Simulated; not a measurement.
**GeAsH2+ (triplet): inputs that go wrong**

3 inputs are run for GeAsH2+ (triplet) as typed; the log has to tell whether the result can be used and what must change.

Method: the settings change from run to run; program: unnamed code, Gaussian basis.

23 further runs of the same task are left out: 9 that didn't finish, 14 set aside as unsound or not needed. Runs told in other sessions of the task aren't counted.

## Step 1: The geometry

The geometry is a PBE0/def2-TZVP stationary point (not a proven minimum) of the parent state, kept for this charge and spin. No spin-orbit coupling is included. The filled d shell of Ge, As may be among the frozen orbitals whatever the setting's name suggests.

4 atoms, charge 1, spin multiplicity 3.

Atoms are counted from 1 here; the program's logs count them from 0.

Bond lengths: Ge1–As2 2.468 Å, Ge1–H3 1.598 Å, As2–H4 1.531 Å. Angles: As2–Ge1–H3 89.5°, Ge1–As2–H4 93.3°.

Coordinates:

```xyz
4
charge 1, multiplicity 3
Ge    0.0000   -0.0515    1.2523
As    0.0000    0.0490   -1.2133
H     0.0000    1.5453    1.3047
H     0.0000   -1.4745   -1.3648
```

## Step 2: Try 1

in.yaml reads:

```yaml
crystal:
  periodic: [false, false, false]
  atoms:
    - {symbol: Ge, position_ang: [0.000000, -0.051545, 1.252285]}
    - {symbol: As, position_ang: [0.000000, 0.049023, -1.213340]}
    - {symbol: H, position_ang: [0.000000, 1.545262, 1.304675]}
    - {symbol: H, position_ang: [0.000000, -1.474451, -1.364821]}
basis:
  gaussian: {orbitals: cc-pVDZ, point_charges: [{charge: 0.50, position_ang: [3.336, 0.766, -0.920]}]}
total_charge: 1
magnetization: {spin_polarized: false, initial_magnetization: 2}
correlation: {method: sc_nevpt2, electrons: outside_noble_gas}
output: {forces: true}
```

Started as:

```sh
> dft run in.yaml --threads 1 --pin off --events-out ev --progress --plain --max-ram 2393MiB
```

The log of the run:

```text
Error: this correlation method needs an active space: name one as the reference
```

Wall time 0.03 s (1 thread of Arm Neoverse V1, shared host).

Diagnosis: The run was refused. This method needs an active space and has none. To mend it, add an active_space block.

## Step 3: Try 2

in.yaml reads:

```yaml
crystal:
  periodic: [false, false, false]
  atoms:
    - {symbol: Ge, position_ang: [0.000000, -0.051545, 1.252285]}
    - {symbol: As, position_ang: [0.000000, 0.049023, -1.213340]}
    - {symbol: H, position_ang: [0.000000, 1.545262, 1.304675]}
    - {symbol: H, position_ang: [0.000000, -1.474451, -1.364821]}
basis:
  gaussian: {orbitals: cc-pVDZ}
total_charge: 1
magnetization: {spin_polarized: false, initial_magnetization: 2}
correlation: {method: sc_nevpt2, electrons: outside_noble_gas}
accuracy: high
```

Launched as before.

The log of the run:

```text
Error: this correlation method needs an active space: name one as the reference
```

It took 0.03 s on 1 thread of Arm Neoverse V1, shared host.

**Diagnosis.** The run was refused. This method needs an active space and has none. Cure: add an active_space block.

## Step 4: Try 3

in.yaml reads:

```yaml
crystal:
  periodic: [false, false, false]
  atoms:
    - {symbol: Ge, position_ang: [0.000000, -0.051545, 1.252285]}
    - {symbol: As, position_ang: [0.000000, 0.049023, -1.213340]}
    - {symbol: H, position_ang: [0.000000, 1.545262, 1.304675]}
    - {symbol: H, position_ang: [0.000000, -1.474451, -1.364821]}
basis:
  gaussian: {orbitals: cc-pVDZ, fitting: {mean_field: def2-universal-jkfit}, point_charges: [{charge: -1.00, position_ang: [2.955, 0.486, 0.776]}]}
total_charge: 1
magnetization: {spin_polarized: false, initial_magnetization: 2}
correlation: {active_space: {ras: {orbitals: [4, 2, 30], electrons: 7, max_holes: 2, max_particles: 2}, fixed_orbitals: true}}
```

Launched as before.

The log of the run:

```text
Functional definition: HF
  name "HF"
  cite "Fock, Z. Phys. 61, 126 (1930) doi:10.1007/BF01340294"
  parent pbe
  exchange = exact_x
  correlation = 0
568 factors; integrals over basis functions are off by at most 4.2e-1 eV
mean field evaluation 1: about -117294.4127 eV, gradient 1.1e1 eV
mean field evaluation 2: about -117295.0504 eV, gradient 6.7e0 eV
mean field evaluation 4: about -117295.3893 eV, gradient 4.7e-1 eV
mean field evaluation 8: about -117295.4040 eV, gradient 2.2e-6 eV
mean field evaluation 16: about -117295.3559 eV, gradient 5.7e-1 eV
mean field -117295.40397872 eV, -4310.5265905376 hartree, gradient 2.2e-6 eV, S^2 2.000000; 3 other end points of the search recorded, 0 dependent functions left out
reference -117295.40397872 eV, -4310.5265905376 hartree; 34, 32 occupied and 30, 32 virtual orbitals, 568 factors
Error: 7 electrons in 36 orbitals form no window around the highest filled level of the reference
```

It took 3.3 s on 1 thread of Arm Neoverse V1, shared host.

What is wrong: The run stopped with an error. The electron count of the restricted space is wrong. To mend it, count the correlated electrons again.

## Step 5: Summary

| try | level | ended | cause | time |
| --- | --- | --- | --- | --- |
| 1 | 'sc_nevpt2'/cc-pVDZ | refused | this method needs an active space and has none | 0.03 s |
| 2 | 'sc_nevpt2'/cc-pVDZ | refused | this method needs an active space and has none | 0.03 s |
| 3 | CISD/cc-pVDZ | stopped by an error | the electron count of the restricted space is wrong | 3.3 s |

2 refused, 1 stopped by an error.
